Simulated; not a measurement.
# H4C2O: structure and electronic properties, part 3 of 4

Aim: for H4C2O, find the equilibrium cell and compute bands, density of states and charges.

DFT PBE+D3(BJ), scalar-relativistic, plane waves, PAW. Earlier steps stand in the parts before.

**4. Relaxing cell and atoms**

A COD entry behind a cell of this session may itself be a prediction, so a difference from it is no test against experiment.

input.yaml

```yaml
crystal:
  lattice:
    - [4.6892005986, 0.0, -0.0167821849]
    - [0.0, 8.3599793831, 0.0]
    - [-3.5447085781, 0.0, 6.5539433884]
  atoms:
    - { symbol: H, position: [0.845067929, 0.6099164651, 0.5635251449] }
    - { symbol: H, position: [0.154932071, 0.1099164651, 0.9364748551] }
    - { symbol: H, position: [0.154932071, 0.3900835349, 0.4364748551] }
    - { symbol: H, position: [0.845067929, 0.8900835349, 0.0635251449] }
    - { symbol: H, position: [0.9320764147, 0.4363518142, 0.7379338054] }
    - { symbol: H, position: [0.0679235853, 0.9363518142, 0.7620661946] }
    - { symbol: H, position: [0.0679235853, 0.5636481858, 0.2620661946] }
    - { symbol: H, position: [0.9320764147, 0.0636481858, 0.2379338054] }
    - { symbol: H, position: [0.5754941602, 0.5562852889, 0.871514185] }
    - { symbol: H, position: [0.4245058398, 0.0562852889, 0.628485815] }
    - { symbol: H, position: [0.4245058398, 0.4437147111, 0.128485815] }
    - { symbol: H, position: [0.5754941602, 0.9437147111, 0.371514185] }
    - { symbol: H, position: [0.4809799602, 0.7284092905, 0.6939925808] }
    - { symbol: H, position: [0.5190200398, 0.2284092905, 0.8060074192] }
    - { symbol: H, position: [0.5190200398, 0.2715907095, 0.3060074192] }
    - { symbol: H, position: [0.4809799602, 0.7715907095, 0.1939925808] }
    - { symbol: C, position: [0.8544829629, 0.5608806644, 0.7022119022] }
    - { symbol: C, position: [0.1455170371, 0.0608806644, 0.7977880978] }
    - { symbol: C, position: [0.1455170371, 0.4391193356, 0.2977880978] }
    - { symbol: C, position: [0.8544829629, 0.9391193356, 0.2022119022] }
    - { symbol: C, position: [0.6455517226, 0.630467984, 0.7783439002] }
    - { symbol: C, position: [0.3544482774, 0.130467984, 0.7216560998] }
    - { symbol: C, position: [0.3544482774, 0.369532016, 0.2216560998] }
    - { symbol: C, position: [0.6455517226, 0.869532016, 0.2783439002] }
    - { symbol: O, position: [0.9872848626, 0.6691269128, 0.8746146769] }
    - { symbol: O, position: [0.0127151374, 0.1691269128, 0.6253853231] }
    - { symbol: O, position: [0.0127151374, 0.3308730872, 0.1253853231] }
    - { symbol: O, position: [0.9872848626, 0.8308730872, 0.3746146769] }
basis:
  ecutwfc: 420
kpoints:
  mp_grid: { grid: [6, 4, 4] }
hamiltonian:
  xc: pbe
  dispersion: d3bj
scf:
  occupations: { method: gaussian, width: 0.02 }
output:
  forces: true
  stress: true
  eigenvalues: true
  write_density: true
  write_potential: true
  elf: true
  volumetric_format: npy
relax:
  adjacent_minimum: "off"
  f_tol: 0.005
  max_steps: 80
  cell: { stress_tol: 0.05 }
```

Started as:

```bash
$ dft run input.yaml --threads 8 --pin off --max-ram 22528MiB --backend cpu --events-out ev --progress --plain --runs-dir out
```

Output:

```text
Warning: RAYON_NUM_THREADS=8 ignored (pool sized by the plan → 8); use --threads N
Engine: dft, aarch64-unknown-linux-gnu
Pseudopotentials: kind: paw
Pseudopotential: H, paw, valence charge 1, recommended cutoff 420 eV (normal), H.paw
Pseudopotential: C, paw, valence charge 4, recommended cutoff 420 eV (normal), C.paw
Pseudopotential: O, paw, valence charge 6, recommended cutoff 420 eV (normal), O.paw
Functional definition: PBE
  parameter kappa = 0.804
  parameter beta = 0.06672455060314922
  exchange = pbe_x(kappa = kappa, mu = beta*pi^2/3)
  correlation = pbe_c(beta = beta)
Crystal: 28 atoms, lattice volume = 256.428 Å³
Basis set: ecut = 420 eV, 4991 PW (Γ), exchange–correlation on 64×120×100 points (8 copies of the dense FFT grid, shifted against one another)
Bands: 64, of which v1, the nominal top of the filled ones, is band 36 counted from 1 (35 counted from 0)
Symmetry: 4 space group operations
Space group: P21/c (ITA 14), of the structure as read, at distance tolerance 6.4e-5 Å
k-points: 42 of 96
Non-local potential: H, projectors of the file, l = 0: 2, l = 1: 1
Non-local potential: C, projectors of the file, l = 0: 2, l = 1: 2, l = 2: 1
Non-local potential: O, projectors of the file, l = 0: 2, l = 1: 2, l = 2: 1
PAW form: soft (Blöchl's): semilocal exchange-correlation on the pseudo side does not see the compensation charge
PAW one-centre angular grid: H, 110 points (default); XC on 64 Gauss nodes
PAW one-centre angular grid: C, 110 points (default); XC on 64 Gauss nodes
PAW one-centre angular grid: O, 110 points (default); XC on 64 Gauss nodes
Initial density: superposition of atomic densities (neutral atoms: chi_scale 0, normalization atom), corrected by the library's trained network
Initial wavefunctions: pseudopotential atomic-orbital guess
Functional: x = pbe(κ = 0.804, μ = 0.2195149727645171), c = pbe(β = 0.06672455060314922)
SCF iter   1: F=—  HF=-4527.805578 eV  |F-HF|=—  |Δ(HF+E_count)|=         —  Δρ=8.22e-3  dr2=8.40e-2  ethr=1.77e-3  ⟨swp⟩=6.0  Hψ=12093  notcnv=0  defer=257
preconditioner: auto → Resta (q_TF=auto, 2.208 Å⁻¹)  ε∞=2.5  [insulator: Δε(μ)=5.407 eV  Ē_g=16.235 eV  σ=0.020 eV  W_gap=1.00  n_scr=48 (ndim 8)  ℏωp=19.7 eV  f_vac=0.115  D(μ)=0.00/eV (n_scr^D=0)  ε∞_Penn≈2.5]
SCF iter   2: F=—  HF=-4527.796618 eV  |F-HF|=—  |Δ(HF+E_count)|=   8.96e-3  Δρ=3.60e-3  dr2=1.63e-2  ethr=1.17e-4  ⟨swp⟩=3.0  Hψ=4865  notcnv=0  defer=931
SCF iter   3: F=—  HF=-4527.799799 eV  |F-HF|=—  |Δ(HF+E_count)|=   3.18e-3  Δρ=1.73e-3  dr2=4.90e-3  ethr=2.26e-5  ⟨swp⟩=2.1  Hψ=2925  notcnv=0  defer=931
SCF iter   4: F=—  HF=-4527.800025 eV  |F-HF|=—  |Δ(HF+E_count)|=   2.25e-4  Δρ=2.76e-4  dr2=1.85e-4  ethr=6.81e-6  ⟨swp⟩=2.0  Hψ=3506  notcnv=0  defer=931
SCF iter   5: F=—  HF=-4527.800198 eV  |F-HF|=—  |Δ(HF+E_count)|=   1.74e-4  Δρ=8.97e-5  dr2=2.40e-5  ethr=2.56e-7  ⟨swp⟩=2.0  Hψ=2854  notcnv=0  defer=931
SCF iter   6: F=—  HF=-4527.800062 eV  |F-HF|=—  |Δ(HF+E_count)|=   1.36e-4  Δρ=2.49e-5  dr2=1.28e-6  ethr=3.34e-8  ⟨swp⟩=2.0  Hψ=3081  notcnv=0  defer=931
SCF iter   7: F=—  HF=-4527.800063 eV  |F-HF|=—  |Δ(HF+E_count)|=   1.20e-6  Δρ=8.37e-6  dr2=1.80e-7  ethr=1.78e-9  ⟨swp⟩=2.0  Hψ=3267  notcnv=0  defer=931
SCF iter   8: F=-4527.800063 eV  HF=-4527.800063 eV  |F-HF|=3.00e-10  |Δ(HF+E_count)|=   3.28e-8  Δρ=2.81e-6  dr2=1.80e-8  ethr=1.39e-10  ⟨swp⟩=17.2  Hψ=19915  notcnv=0
SCF 1 converged in 8 iterations: F = -4527.800063 eV  dr2 = 1.80e-8
relax step   1: F+E_penalty+E_count = -4527.80006303 eV  Δ(F+E_penalty+E_count) = +0.000e0 eV  max|allowed force component| = 4.965e-2 eV/Å  Δτ_max = 0.0000 Å  P = -0.255 GPa  Ω = 256.428 Å³  (8 SCF iters, dr2 threshold 1.00e-7 eV, accepted)
[... 13 lines left out ...]
relax step   2: F+E_penalty+E_count = -4527.80657297 eV  Δ(F+E_penalty+E_count) = -6.510e-3 eV  max|allowed force component| = 2.894e-2 eV/Å  Δτ_max = 0.0191 Å  P = -0.080 GPa  Ω = 254.719 Å³  energy of the carried Pulay correction = +5.204e-3 eV  (6 SCF iters, dr2 threshold 2.54e-7 eV, accepted)
[... 12 lines left out ...]
relax step   3: F+E_penalty+E_count = -4527.80733377 eV  Δ(F+E_penalty+E_count) = -7.608e-4 eV  max|allowed force component| = 9.167e-3 eV/Å  Δτ_max = 0.0179 Å  P = +0.025 GPa  Ω = 254.583 Å³  energy of the carried Pulay correction = +5.620e-3 eV  (7 SCF iters, dr2 threshold 5.24e-8 eV, accepted)
[... 12 lines left out ...]
relax step   4: F+E_penalty+E_count = -4527.80691273 eV  Δ(F+E_penalty+E_count) = +4.210e-4 eV  max|allowed force component| = 3.275e-3 eV/Å  Δτ_max = 0.0065 Å  P = +0.013 GPa  Ω = 254.742 Å³  energy of the carried Pulay correction = +5.134e-3 eV  (7 SCF iters, dr2 threshold 5.25e-9 eV, accepted)
[... 9 lines left out ...]
relax step   5: F+E_penalty+E_count = -4527.80193952 eV  Δ(F+E_penalty+E_count) = +4.973e-3 eV  max|allowed force component| = 3.737e-3 eV/Å  Δτ_max = 0.0000 Å  P = -0.013 GPa  Ω = 254.742 Å³  stress off target by 3.89e-2 GPa  SCF on the basis re-selected at this cell (its energy is not comparable with the rows above)  (5 SCF iters)
basis re-selected at this cell: Δ(F+E_penalty+E_count) = +4.973e-3 eV, ΔP = -0.026 GPa vs the last step (what re-selecting the basis moved, of the pressure what is left beyond the Pulay correction that the steps carried, after the strain that the cell walked since its last selection, with what the two solves' SCF thresholds leave and, on support functions, any second-order correction that the steps lacked; it is no measure of the basis error at this ecutwfc). This SCF's stress stands 3.89e-2 GPa from its target on what of the cell is left free (relax.cell.stress_tol is 5.00e-2 GPa) and its largest allowed force component is 3.74e-3 eV/Å (relax.f_tol is 5.00e-3 eV/Å): within both
SCF converged after 5 iterations
Free energy (F): -4527.801940 eV
Harris-Foulkes:  -4527.801940 eV  (|F-HF|=8.19e-11)
Internal energy: -4527.801940 eV  (E = F + TS)
E sigma→0 (E₀):  -4527.801940 eV
Fermi energy:    2.142200 eV
--- Per-component energies (eV) ---
  E_band       = -536.789511
  E_kinetic    = 1646.266660
  E_local      = -4445.077548  (includes V_loc(G=0)·N_el)
  E_nonlocal   = 435.806687
  E_hartree    = 1533.262085
  E_xc         = -820.549987
  E_vxc        = -1033.623971  (∫ρ·V_xc dr)
  E_paw        = -1434.457864  (= ΣΔE_a)
  E_vpaw       = -206.673293  (= ΣTr[D̂ρ^β])
  E_aug_tail   = -0.012235  (compensation charges beyond the density's cutoff)
  E_ewald      = -1441.649751
  E_disp       = -1.389986  (pairwise vdW)
  E_smearing   = -0.000000  (= −TS)
  E_closure    = -0.000000  (closes the sum)
  Σ components = -4527.801940   (vs F -4527.801940, Δ=0.00e0)
--- Forces (eV/Å), atoms counted from 1 ---
  atom   1  H      0.00190072     0.00097533    -0.00373686
  atom   2  H     -0.00190072     0.00097533     0.00373686
  atom   3  H     -0.00190072    -0.00097533     0.00373686
  atom   4  H      0.00190072    -0.00097533    -0.00373686
  atom   5  H      0.00063205    -0.00266828     0.00021705
  atom   6  H     -0.00063205    -0.00266828    -0.00021705
  atom   7  H     -0.00063205     0.00266828    -0.00021705
  atom   8  H      0.00063205     0.00266828     0.00021705
  atom   9  H     -0.00076927    -0.00125675     0.00074068
  atom  10  H      0.00076927    -0.00125675    -0.00074068
  atom  11  H      0.00076927     0.00125675    -0.00074068
  atom  12  H     -0.00076927     0.00125675     0.00074068
  atom  13  H     -0.00199097     0.00337622    -0.00217824
  atom  14  H      0.00199097     0.00337622     0.00217824
  atom  15  H      0.00199097    -0.00337622     0.00217824
  atom  16  H     -0.00199097    -0.00337622    -0.00217824
  atom  17  C      0.00174423     0.00138791     0.00335371
  atom  18  C     -0.00174423     0.00138791    -0.00335371
  atom  19  C     -0.00174423    -0.00138791    -0.00335371
  atom  20  C      0.00174423    -0.00138791     0.00335371
  atom  21  C     -0.00148519    -0.00075966     0.00251695
  atom  22  C      0.00148519    -0.00075966    -0.00251695
  atom  23  C      0.00148519     0.00075966    -0.00251695
  atom  24  C     -0.00148519     0.00075966     0.00251695
  atom  25  O     -0.00023914    -0.00087949    -0.00176982
  atom  26  O      0.00023914    -0.00087949     0.00176982
  atom  27  O      0.00023914     0.00087949     0.00176982
  atom  28  O     -0.00023914     0.00087949    -0.00176982
  max |Σ_I F_I| component: 8.67e-19 eV/Å
--- Stress (GPa, compression-positive) ---
       -0.038923       0.000000       0.000345
        0.000000       0.024246      -0.000000
        0.000347      -0.000000      -0.023011
  P = ⅓ Tr σ = -0.0126 GPa (-0.126 kbar)
--- Band table (eV; the first three rows and the last of 42) ---
  k-point 0: bands = ["-21.4573", "-21.4089", "-21.3805", "-21.3626", "-11.4505", "-11.2292", "-11.2235", "-11.1207", "-9.9572", "-9.8836", "-9.8316", "-9.7256", "-7.5218", "-7.1943", "-7.1590", "-7.0539", "-6.6517", "-6.3182", "-6.3173", "-6.2985", "-4.3927", "-4.3749", "-4.3303", "-4.2237", "-3.7017", "-3.5399", "-3.5339", "-3.4268", "-2.4194", "-2.2533", "-2.1051", "-2.1041", "-1.1381", "-0.8871", "-0.8198", "-0.6357", "5.2682", "5.4477", "5.6350", "5.8331", "6.4235", "6.5104", "6.5870", "7.1460", "7.1785", "7.2285", "8.0955", "8.6341", "8.9026", "9.0857", "9.5344", "9.8057", "9.8285", "10.0711", "10.1610", "10.2337", "10.3085", "10.7745", "11.4119", "11.6926", "11.8806", "11.9757", "12.1353", "12.2926"]
[... 3 lines left out ...]
--- Relaxed structure (4 steps of the walk, 4 accepted, 1 SCFs on fresh bases) ---
  F+E_penalty+E_count = -4527.80193952 eV   max|allowed force component| = 3.737e-3 eV/Å   (the final SCF, on the basis selected at the relaxed cell)
  cell:  # Å, volume = 254.7418 Å³
    - [4.6810385232678815, 2.451505838378674e-19, -0.0015089159288061826]
    - [4.339521107555397e-19, 8.35607068997141, -8.679042215110577e-19]
    - [-3.51733548845505, -8.644075030167037e-19, 6.513757304570022]
  atoms:
    - { symbol: H, position: [0.8388081542811728, 0.6101377853622307, 0.5611138190401289] }
    - { symbol: H, position: [0.16119184571882694, 0.11013778536223086, 0.9388861809598709] }
    - { symbol: H, position: [0.1611918457188272, 0.3898622146377691, 0.4388861809598712] }
    - { symbol: H, position: [0.8388081542811728, 0.8898622146377692, 0.06111381904012882] }
    - { symbol: H, position: [0.9300472981227874, 0.43666689306149764, 0.736339166665139] }
    - { symbol: H, position: [0.06995270187721236, 0.9366668930614975, 0.7636608333348609] }
    - { symbol: H, position: [0.06995270187721256, 0.5633331069385024, 0.2636608333348609] }
    - { symbol: H, position: [0.9300472981227874, 0.06333310693850241, 0.23633916666513916] }
    - { symbol: H, position: [0.5777250364841098, 0.5552389569569478, 0.8758005634978125] }
    - { symbol: H, position: [0.4222749635158901, 0.055238956956947936, 0.6241994365021873] }
    - { symbol: H, position: [0.4222749635158902, 0.4447610430430521, 0.12419943650218739] }
    - { symbol: H, position: [0.5777250364841099, 0.9447610430430521, 0.3758005634978127] }
    - { symbol: H, position: [0.47890278253787705, 0.727380799151127, 0.697566302558855] }
    - { symbol: H, position: [0.5210972174621229, 0.22738079915112708, 0.802433697441145] }
    - { symbol: H, position: [0.5210972174621229, 0.272619200848873, 0.302433697441145] }
    - { symbol: H, position: [0.478902782537877, 0.7726192008488729, 0.1975663025588549] }
    - { symbol: C, position: [0.851106415357135, 0.5610677739204261, 0.7013132359669337] }
    - { symbol: C, position: [0.14889358464286495, 0.06106777392042605, 0.7986867640330662] }
    - { symbol: C, position: [0.148893584642865, 0.43893222607957394, 0.29868676403306627] }
    - { symbol: C, position: [0.8511064153571349, 0.9389322260795739, 0.2013132359669337] }
    - { symbol: C, position: [0.6449016175739932, 0.6297689685632896, 0.7807381385428115] }
    - { symbol: C, position: [0.3550983824260065, 0.12976896856328968, 0.7192618614571884] }
    - { symbol: C, position: [0.35509838242600666, 0.3702310314367104, 0.21926186145718854] }
    - { symbol: C, position: [0.6449016175739933, 0.8702310314367104, 0.28073813854281143] }
    - { symbol: O, position: [0.9859285202927988, 0.6691579256518936, 0.8744090561292588] }
    - { symbol: O, position: [0.014071479707200962, 0.16915792565189366, 0.6255909438707412] }
    - { symbol: O, position: [0.01407147970720117, 0.3308420743481064, 0.1255909438707414] }
    - { symbol: O, position: [0.9859285202927989, 0.8308420743481063, 0.37440905612925857] }
```

Run time: 35 s. Hardware: 8 threads of Arm Neoverse V1, shared host; peak memory 1.3 GiB.

The steps of the relaxation:

| step | energy from step 1 (eV/cell) | largest force component (eV/Å) | pressure (GPa) | volume (Å³) |
| --- | --- | --- | --- | --- |
| 1 | 0.0000 | 0.0496 | -0.25 | 256.43 |
| 2 | -0.0065 | 0.0289 | -0.08 | 254.72 |
| 3 | -0.0073 | 0.0092 | 0.03 | 254.58 |
| 4 | -0.0069 | 0.0033 | 0.01 | 254.74 |
| 5 | -0.0019 | 0.0037 | -0.01 | 254.74 |

Step 1 is the start. Step 5 repeats the geometry before it on a plane-wave basis chosen anew for that cell, so its energy need not be comparable with the rows above.

|  | before | after | change |
| --- | --- | --- | --- |
| a (Å) | 4.689 | 4.681 | -0.2 % |
| b (Å) | 8.360 | 8.356 | 0.0 % |
| c (Å) | 7.451 | 7.403 | -0.6 % |
| β (°) | 118.61 | 118.39 | -0.2 % |
| volume (Å³/atom) | 9.16 | 9.10 | -0.7 % |
| shortest distance (Å) | 1.092 | 1.092 | 0.0 % |
| space group (0.01 Å) | P2_1/c | P2_1/c | same |

The run keeps the 4 symmetry operations of the start, so it could not have lowered the symmetry.

Density in a lattice plane of the grid's cell (edges 8.36 and 7.40 Å, at 0.149 of the third edge), which holds H and C.

Values in e/Å³, 10 rows by 12 columns:
```
0.40 1.71 0.44 0.03 0.01 0.03 0.05 0.29 1.17 0.31 0.03 0.10
1.77 1.74 0.46 0.08 0.02 0.06 0.10 0.12 0.16 0.07 0.05 0.69
0.46 1.15 2.04 0.47 0.03 0.03 0.04 0.05 0.03 0.01 0.02 0.17
0.06 0.42 1.30 0.29 0.03 0.02 0.01 0.02 0.02 0.02 0.04 0.03
0.03 0.06 0.07 0.04 0.13 0.28 0.05 0.01 0.02 0.14 0.45 0.15
0.05 0.03 0.01 0.03 0.44 1.71 0.40 0.10 0.03 0.31 1.17 0.29
0.10 0.06 0.02 0.08 0.46 1.74 1.77 0.69 0.05 0.07 0.16 0.12
0.04 0.03 0.03 0.47 2.04 1.15 0.46 0.17 0.02 0.01 0.03 0.05
0.01 0.02 0.03 0.29 1.30 0.42 0.06 0.03 0.04 0.02 0.02 0.02
0.05 0.28 0.13 0.04 0.07 0.06 0.03 0.15 0.45 0.14 0.02 0.01
```
Columns run along the first of these edges and rows up along the second, over one cell in 12 and 10 even steps from the bottom left corner. Atoms in the plane (fractional): H at (0.11, 0.94), H at (0.39, 0.44), C at (0.06, 0.80), C at (0.44, 0.30).

ELF in the same plane.

Ten even steps from ' ' (0.00) to '@' (1.00):
```
==@@@@@@@@++              ..**%%%%%%**--      ..
++%%@@@@@@--              ..==**######--  ..****
##--++**==..      ..====::..::==++++==..  ##@@@@
%%::..==--::::    ..++++--::..........  ..@@@@@@
**==++++++**++::    ::--::....            ##@@%%
..::--**####**--                            ::::
    --**##**==..                                
    ..--==--..    --==..              ::====..  
        ..      ##@@@@%%::        ..==##%%%%++  
              ++@@@@@@@@==..      --**%%%%%%**..
              --@@@@@@%%++****..  --######**==..
::====..      ..==**++--##@@@@##  ..==++++==::..
--++++..    ::::--==..::%%@@@@@@..  ..........::
::--::    ::++**++++++==**%%@@##            ....
          --**####**--::..::::                  
          ..==**##**--                          
  ..==--    ..--==--..      ..====::            
::%%@@@@##      ..          ++%%%%##==..        
```
Columns run along the first of these edges and rows up along the second, over one cell in 24 and 18 even steps from the bottom left corner. Atoms in the plane (fractional): H at (0.11, 0.94), H at (0.39, 0.44), C at (0.06, 0.80), C at (0.44, 0.30).

Both are smooth fields of the valence electrons: close to the nuclei they are not physical.

The highest ELF values outside the cores: 1.00 at H; 0.94 beside C, off the lines to its neighbours, 0.8 Å from C; 0.92 beside O, off the lines to its neighbours, 0.6 Å from O.

(Part 3 of 4 ends here.)
